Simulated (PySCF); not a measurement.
# AlCl2F (SMILES [F][Al]([Cl])[Cl]): r2SCAN/6-31G(d) (spherical functions)

Aim: the vertical ionisation energy of AlCl2F at r2SCAN/6-31G* (spherical functions), from 2 runs. 

The results are computed with PySCF 2.14.0.

## Step 1: The molecule

AlCl2F: 4 atoms, total charge 0, spin state singlet. SMILES: `[F][Al]([Cl])[Cl]`. The coordinates come from a PBE0-D4/def2-TZVP relaxation.

Bond lengths: F1–Al2 1.633 Å, Al2–Cl3 2.065 Å, Al2–Cl4 2.065 Å. Angles: F1–Al2–Cl3 119.2°, F1–Al2–Cl4 119.2°, Cl3–Al2–Cl4 121.5°.

## Step 2: A single-point energy at r2SCAN/6-31G(d) (spherical functions)

run.py

```python
from pyscf import gto, dft

molecule = gto.M(
    atom='F 0.087420 0.388220 1.682350; Al 0.004800 0.021530 0.093600; Cl 1.223040 -1.463690 -0.663450; Cl -1.315270 1.053930 -1.112510',
    basis='6-31g*',
    verbose=4,
    max_memory=1860,
)

mf = dft.RKS(molecule)
mf.xc = 'r2scan'
mf.grids.level = 4
mf.conv_tol = 1e-10
mf.kernel()
if not mf.converged:
    mf = mf.newton().run(mf.mo_coeff, mf.mo_occ)

etot = mf.e_tot
print(f'total energy: {etot:.8f} hartree')
```

On the command line:

```bash
$ OMP_NUM_THREADS=1 python run.py
```

The log of the run:

```text
PySCF version 2.14.0

[INPUT] num. atoms = 4
[INPUT] num. electrons = 56
[INPUT] charge = 0
[INPUT] spin (= nelec alpha-beta = 2S) = 0
[INPUT] symmetry False subgroup None
[INPUT] Mole.unit = angstrom
[INPUT] Symbol           X                Y                Z      unit          X                Y                Z       unit  Magmom
[INPUT]  1 F      0.087420000000   0.388220000000   1.682350000000 AA    0.165199857809   0.733629476079   3.179180745662 Bohr   0.0
[INPUT]  2 Al     0.004800000000   0.021530000000   0.093600000000 AA    0.009070685398   0.040685803462   0.176878365259 Bohr   0.0
[INPUT]  3 Cl     1.223040000000  -1.463690000000  -0.663450000000 AA    2.311210639388  -2.765973231265  -1.253738797343 Bohr   0.0
[INPUT]  4 Cl    -1.315270000000   1.053930000000  -1.112510000000 AA   -2.485500079857   1.991639054463  -2.102339210840 Bohr   0.0

nuclear repulsion = 244.295361866407
number of shells = 30
number of NR pGTOs = 180
number of NR cGTOs = 68
basis = 6-31g*
ecp = {}

******** <class 'pyscf.dft.rks.RKS'> ********
method = RKS
initial guess = minao
damping factor = 0
level_shift factor = 0
DIIS = <class 'pyscf.scf.diis.CDIIS'>
diis_start_cycle = 1
diis_space = 8
diis_damp = 0
SCF conv_tol = 1e-10
SCF conv_tol_grad = None
SCF max_cycles = 50
direct_scf = True
direct_scf_tol = 1e-13
XC library pyscf.dft.libxc version 7.0.0
    S. Lehtola, C. Steigemann, M. J.T. Oliveira, and M. A.L. Marques.,  SoftwareX 7, 1–5 (2018)
XC functionals = r2scan
    J. W. Furness, A. D. Kaplan, J. Ning, J. P. Perdew, and J. Sun.,  J. Phys. Chem. Lett. 11, 8208-8215 (2020)
    J. W. Furness, A. D. Kaplan, J. Ning, J. P. Perdew, and J. Sun.,  J. Phys. Chem. Lett. 11, 9248-9248 (2020)
    J. W. Furness, A. D. Kaplan, J. Ning, J. P. Perdew, and J. Sun.,  J. Phys. Chem. Lett. 11, 8208-8215 (2020)
    J. W. Furness, A. D. Kaplan, J. Ning, J. P. Perdew, and J. Sun.,  J. Phys. Chem. Lett. 11, 9248-9248 (2020)
radial grids:
    Treutler-Ahlrichs [JCP 102, 346 (1995); DOI:10.1063/1.469408] (M4) radial grids

becke partition: Becke, JCP 88, 2547 (1988); DOI:10.1063/1.454033
pruning grids: <function nwchem_prune>
grids dens level: 4
symmetrized grids: False
atomic radii adjust function: <function treutler_atomic_radii_adjust>
small_rho_cutoff = 0
Set gradient conv threshold to 1e-05
Initial guess from minao.
tot grids = 114912
init E= -1262.90607228702
  HOMO = -0.365319850259483  LUMO = -0.0856066522792132  gap/eV = 7.61138
cycle= 1 E= -1262.6066557264  delta_E= 0.299  |g|= 0.696  |ddm|= 2.09
  HOMO = -0.226676006118444  LUMO = -0.0572885206584521  gap/eV = 4.60927
cycle= 2 E= -1262.34263209161  delta_E= 0.264  |g|= 1.41  |ddm|=  1.6
  HOMO = -0.29556494482196  LUMO = -0.0619310397618689  gap/eV = 6.35750
cycle= 3 E= -1262.69801352154  delta_E= -0.355  |g|= 0.142  |ddm|= 1.05
  HOMO = -0.317440153323181  LUMO = -0.0635772463229993  gap/eV = 6.90796
cycle= 4 E= -1262.70320799785  delta_E= -0.00519  |g|= 0.045  |ddm|= 0.223
  HOMO = -0.314683983746226  LUMO = -0.0654211855234013  gap/eV = 6.78279
cycle= 5 E= -1262.70378303702  delta_E= -0.000575  |g|= 0.0111  |ddm|= 0.0646
  HOMO = -0.313641654424031  LUMO = -0.0640802749437333  gap/eV = 6.79091
cycle= 6 E= -1262.7038174266  delta_E= -3.44e-05  |g|= 0.0019  |ddm|= 0.0144
  HOMO = -0.313598573202658  LUMO = -0.0641493737497814  gap/eV = 6.78786
cycle= 7 E= -1262.7038182085  delta_E= -7.82e-07  |g|= 8.36e-05  |ddm|= 0.00183
  HOMO = -0.313603257472215  LUMO = -0.0641484793450138  gap/eV = 6.78801
cycle= 8 E= -1262.70381821018  delta_E= -1.67e-09  |g|= 2.54e-05  |ddm|= 9.61e-05
  HOMO = -0.313604105846784  LUMO = -0.0641476695065437  gap/eV = 6.78806
cycle= 9 E= -1262.70381821033  delta_E= -1.56e-10  |g|= 4.45e-06  |ddm|= 2.72e-05
  HOMO = -0.313604171903353  LUMO = -0.0641477050918846  gap/eV = 6.78806
cycle= 10 E= -1262.70381821034  delta_E= -8.64e-12  |g|= 4.84e-07  |ddm|= 4.16e-06
  HOMO = -0.313604180251144  LUMO = -0.0641477441896412  gap/eV = 6.78806
Extra cycle  E= -1262.70381821034  delta_E= 2.27e-13  |g|= 7.86e-07  |ddm|= 9.85e-07
converged SCF energy = -1262.70381821034
total energy: -1262.70381821 hartree
```

Wall time 11 s (1 thread of Arm Neoverse V2, shared host); peak memory 0.35 GiB.

## Step 3: The doublet cation, same level

run.py

```python
from pyscf import gto, dft

mol = gto.M(
    atom='''
F      0.165200     0.733629     3.179181
Al     0.009071     0.040686     0.176878
Cl     2.311211    -2.765973    -1.253739
Cl    -2.485500     1.991639    -2.102339
''',
    spin=1,
    max_memory=1860,
    verbose=3,
    basis='6-31g*',
    charge=1,
    unit='bohr',
)

myscf = dft.UKS(mol, xc='r2scan')
myscf.grids.level = 4
myscf.conv_tol = 1e-10
myscf.kernel()
if not myscf.converged:
    myscf = myscf.newton().run(myscf.mo_coeff, myscf.mo_occ)

e_final = myscf.e_tot
print('E = %.10f Eh' % e_final)
```

On the command line:

```bash
$ OMP_NUM_THREADS=1 python run.py
```

The log of the run:

```text
WARN: HOMO -0.365319858111551 >= LUMO -0.365319858111548

converged SCF energy = -1262.2746290911  <S^2> = 0.75331981  2S+1 = 2.0033171
E = -1262.2746290911 Eh
```

It took 26 s on 1 thread of Arm Neoverse V2, shared host; peak memory 0.38 GiB.

## Step 4: Results

Level: r2SCAN/6-31G* (spherical functions).

```
                                          quantity           value
                      singlet AlCl2F: total energy  -1262.70382 Eh
                     singlet AlCl2F: dipole moment          0.06 D
                       singlet AlCl2F: HOMO energy        -8.53 eV
                       singlet AlCl2F: LUMO energy        -1.75 eV
                     singlet AlCl2F: HOMO–LUMO gap         6.79 eV
                      doublet cation: total energy  -1262.27463 Eh
doublet cation: HOMO energy (highest over α and β)       -15.34 eV
 doublet cation: LUMO energy (lowest over α and β)       -14.77 eV
                              doublet cation: ⟨S²⟩           0.753
vertical ionisation energy (to the doublet cation)       11.679 eV
```

**Reading.** The vertical ionisation energy comes to 11.68 eV (1127 kJ/mol). −ε(HOMO) before ionisation, 8.53 eV, is 3.15 eV below this ionisation energy.
